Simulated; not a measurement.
**C₂H₈NSi radical: reading failed and doubtful runs**

Aim: try 3 inputs for C₂H₈NSi radical as typed, read how each ends, and find what has to change.

The runs use an electronic-structure code, Gaussian basis; the settings change from run to run.

## (1) The relaxed structure

An earlier PBE0-D4 in a triple-zeta def2 set relaxation fixed the geometry.

SMILES `CN(C)[SiH2]`, 12 atoms, charge 0, spin multiplicity 2.

Atoms are counted from 1 here; the program's logs count them from 0.

Bond lengths: C1–N2 1.441 Å, C1–H5 1.097 Å, C1–H6 1.099 Å, C1–H7 1.091 Å, N2–C3 1.441 Å, N2–Si4 1.724 Å, C3–H8 1.099 Å, C3–H9 1.097 Å, C3–H10 1.091 Å, Si4–H11 1.495 Å, Si4–H12 1.495 Å. Angles: N2–C1–H5 110.4°, N2–C1–H6 112.2°, N2–C1–H7 110.5°, H5–C1–H6 107.6°, H5–C1–H7 107.9°, H6–C1–H7 108.1°, C1–N2–C3 113.9°, C1–N2–Si4 121.8°, C3–N2–Si4 121.8°, N2–C3–H8 112.2°, N2–C3–H9 110.4°, N2–C3–H10 110.5°, H8–C3–H9 107.6°, H8–C3–H10 108.1°, H9–C3–H10 107.9°, N2–Si4–H11 106.6°, N2–Si4–H12 106.7°, H11–Si4–H12 110.7°.

## (2) Attempt 1

Input file in.yaml:

```yaml
crystal:
  periodic: [false, false, false]
  atoms:
    - {symbol: C, position_ang: [-0.374340, 1.052125, -0.802338]}
    - {symbol: N, position_ang: [-0.051955, -0.102348, -0.002787]}
    - {symbol: C, position_ang: [1.123312, 0.061853, 0.814412]}
    - {symbol: Si, position_ang: [-1.205791, -1.345200, 0.305153]}
    - {symbol: H, position_ang: [0.455586, 1.292108, -1.478814]}
    - {symbol: H, position_ang: [-0.569558, 1.941737, -0.187280]}
    - {symbol: H, position_ang: [-1.259073, 0.859533, -1.411774]}
    - {symbol: H, position_ang: [1.019283, 0.889764, 1.529658]}
    - {symbol: H, position_ang: [1.998306, 0.273378, 0.187038]}
    - {symbol: H, position_ang: [1.327067, -0.850403, 1.377920]}
    - {symbol: H, position_ang: [-1.956297, -1.558672, -0.970509]}
    - {symbol: H, position_ang: [-0.429538, -2.569173, 0.673322]}
basis:
  gaussian: {orbitals: cc-pVTZ-rifit}
magnetization: {spin_polarized: true, initial_magnetization: 1}
hamiltonian: {xc: {name: PBE0-DH}, pseudopotentials: {relativity: scalar}}
```

Run with:

```console
> dft run in.yaml --threads 4 --pin off --events-out ev --progress --plain --max-ram 10444MiB
```

Log:

```text
Functional definition: PBE0-DH
  name "PBE0-DH"
  cite "Brémond & Adamo, J. Chem. Phys. 135, 024106 (2011) doi:10.1063/1.3604569"
  cite "Perdew, Burke & Ernzerhof, Phys. Rev. Lett. 77, 3865 (1996) doi:10.1103/PhysRevLett.77.3865"
  parameter a = 1/2
  parameter c = 1/8
  exchange = (1 - a)*pbe_x + a*exact_x
  correlation = (1 - c)*pbe_c + c*(mp2_os + mp2_ss)
3492 factors; integrals over basis functions are off by at most 9.3e-4 eV
mean field evaluation 1: about -11423.6386 eV, gradient 1.6e1 eV
mean field evaluation 2: about -11423.6724 eV, gradient 1.6e1 eV
mean field evaluation 4: about -11424.8311 eV, gradient 3.5e0 eV
mean field evaluation 8: about -11424.8849 eV, gradient 2.8e-1 eV
mean field evaluation 16: about -11424.8861 eV, gradient 7.3e-4 eV
mean field -11424.88605199 eV, -419.8568183447 hartree, gradient 3.8e-6 eV, S^2 0.755791; 0 other end points of the search recorded, 0 dependent functions left out
8 core orbitals not correlated: weight in the atoms' cores, before any rotation towards them, 1.000 or more for the frozen orbitals, at most 0.000 for the correlated occupied ones
reference -11424.88606150 eV, -419.8568186944 hartree; 13, 12 occupied and 584, 585 virtual orbitals, 3492 factors
second order -23.87458323 eV of doubles, -0.00000000 eV of singles
Total energy: -11427.87038441 eV, -419.9664905382 hartree
Relativity: scalar
```

It took 33 s on 4 threads of AMD EPYC 9R14, shared host; peak memory 5.1 GiB.

**Diagnosis.** The run converged, but a converged run isn't a right one. The set cc-pVTZ-rifit is made for fitting, not for orbitals. Its energy is that of an unsuitable basis. Cure: name an orbital basis such as cc-pVTZ, and keep the fitting set for the fitting key.

## (3) Attempt 2

Input file in.yaml:

```yaml
crystal:
  periodic: [false, false, false]
  atoms:
    - {symbol: C, position_ang: [-0.374340, 1.052125, -0.802338]}
    - {symbol: N, position_ang: [-0.051955, -0.102348, -0.002787]}
    - {symbol: C, position_ang: [1.123312, 0.061853, 0.814412]}
    - {symbol: Si, position_ang: [-1.205791, -1.345200, 0.305153]}
    - {symbol: H, position_ang: [0.455586, 1.292108, -1.478814]}
    - {symbol: H, position_ang: [-0.569558, 1.941737, -0.187280]}
    - {symbol: H, position_ang: [-1.259073, 0.859533, -1.411774]}
    - {symbol: H, position_ang: [1.019283, 0.889764, 1.529658]}
    - {symbol: H, position_ang: [1.998306, 0.273378, 0.187038]}
    - {symbol: H, position_ang: [1.327067, -0.850403, 1.377920]}
    - {symbol: H, position_ang: [-1.956297, -1.558672, -0.970509]}
    - {symbol: H, position_ang: [-0.429538, -2.569173, 0.673322]}
basis:
  gaussian: {orbitals: "6-31++G**"}
magnetization: {spin_polarized: true, initial_magnetization: 5}
hamiltonian: {xc: {name: revPBE0}}
```

The command is unchanged.

Log (excerpt; [...] marks lines left out):

```text
Functional definition: revPBE0
  name "revPBE0"
  cite "Zhang & Yang, Phys. Rev. Lett. 80, 890 (1998) doi:10.1103/PhysRevLett.80.890"
  cite "Adamo & Barone, J. Chem. Phys. 110, 6158 (1999) doi:10.1063/1.478522"
  cite "Perdew, Burke & Ernzerhof, Phys. Rev. Lett. 77, 3865 (1996) doi:10.1103/PhysRevLett.77.3865"
[...]
1353 factors; their error is unknown
[...]
mean field -11554.20233757 eV, -424.6091041862 hartree, gradient 1.3e-5 eV, S^2 8.758767; 9 other end points of the search recorded, 0 dependent functions left out
reference -11554.20239111 eV, -424.6091061537 hartree; 23, 18 occupied and 105, 110 virtual orbitals, 1353 factors
Total energy: -11554.20239111 eV, -424.6091061537 hartree
```

Wall time 6 s (4 threads of AMD EPYC 9R14, shared host).

What is wrong: The run converged, but a converged run isn't a right one. The spin is set far too high for this molecule. It asks for 5 unpaired electrons; the ground state has 1. Its energy belongs to an excited spin state, not the ground state. Cure: set initial_magnetization back to that of the ground state.

## (4) Attempt 3

Input file in.yaml:

```yaml
crystal:
  periodic: [false, false, false]
  atoms:
    - {symbol: C, position_ang: [-0.374340, 1.052125, -0.802338]}
    - {symbol: N, position_ang: [-0.051955, -0.102348, -0.002787]}
    - {symbol: C, position_ang: [1.123312, 0.061853, 0.814412]}
    - {symbol: Si, position_ang: [-1.205791, -1.345200, 0.305153]}
    - {symbol: H, position_ang: [0.455586, 1.292108, -1.478814]}
    - {symbol: H, position_ang: [-0.569558, 1.941737, -0.187280]}
    - {symbol: H, position_ang: [-1.259073, 0.859533, -1.411774]}
    - {symbol: H, position_ang: [1.019283, 0.889764, 1.529658]}
    - {symbol: H, position_ang: [1.998306, 0.273378, 0.187038]}
    - {symbol: H, position_ang: [1.327067, -0.850403, 1.377920]}
    - {symbol: H, position_ang: [-1.956297, -1.558672, -0.970509]}
    - {symbol: H, position_ang: [-0.429538, -2.569173, 0.673322]}
basis:
  gaussian: {orbitals: cc-pVTZ, fitting: {mean_field: cc-pVTZ-jkfit}}
magnetization: {spin_polarized: true, initial_magnetization: 3}
hamiltonian: {xc: {name: PBE1PBE}}
correlation: {electrons: outside_noble_gas}
output: {forces: true}
```

The command is unchanged.

Log:

```text
Error: YAML parse error: error: line 19 column 19: hamiltonian.xc: no functional is named "PBE1PBE"; the names, which are not case-sensitive, are SVWN5, SPW92, PBE, PBE0, PBEsol, revPBE, revPBE0, RPBE, rPW86-PBE, HSE06, wPBEh, LC-wPBE, HISS, HF, BLYP, B3LYP, B3LYP5, BHLYP, CAM-B3LYP, r2SCAN, r2SCANh, r2SCAN0, r2SCAN50, B97, wB97, wB97X, wB97X-V, B97M-V, wB97M-V, B2PLYP, B2GP-PLYP, PBE0-DH, PBE-QIDH
  --> <input>:19:19
   |
17 |   gaussian: {orbitals: cc-pVTZ, fitting: {mean_field: cc-pVTZ-jkfit}}
18 | magnetization: {spin_polarized: true, initial_magnetization: 3}
19 | hamiltonian: {xc: {name: PBE1PBE}}
   |                   ^ hamiltonian.xc: no functional is named "PBE1PBE"; the names, which are not case-sensitive, are SVWN5, SPW92, PBE, PBE0, PBEsol, revPBE, revPBE0, RPBE, rPW86-PBE, HSE06, wPBEh, LC-wPBE, HISS, HF, BLYP, B3LYP, B3LYP5, BHLYP, CAM-B3LYP, r2SCAN, r2SCANh, r2SCAN0, r2SCAN50, B97, wB97, wB97X, wB97X-V, B97M-V, wB97M-V, B2PLYP, B2GP-PLYP, PBE0-DH, PBE-QIDH
20 | correlation: {electrons: outside_noble_gas}
21 | output: {forces: true}
   |
```

It took 0.05 s on 4 threads of AMD EPYC 9R14, shared host.

**Diagnosis.** The program refused the input. The method's name isn't one that the program takes here. It also asks for charge 0 and multiplicity 4, another species or state than the molecule above. Fix: name a functional that the program knows, and set charge and spin to those of the species named.

## (5) How the tries ended

```
attempt                  level      ended                                                        cause    time
      1  PBE0-DH/cc-pVTZ-rifit  converged  the set cc-pVTZ-rifit is made for fitting, not for orbitals    33 s
      2      revPBE0/6-31++G**  converged               the spin is set far too high for this molecule     6 s
      3        PBE1PBE/cc-pVTZ    refused      the method's name isn't one that the program takes here  0.05 s
```

In words: 2 converged, 1 refused. A refusal costs next to no computing time. The dangerous case is the input that converges on a wrong geometry, charge, spin, basis or grid: often only a look at the input shows it.
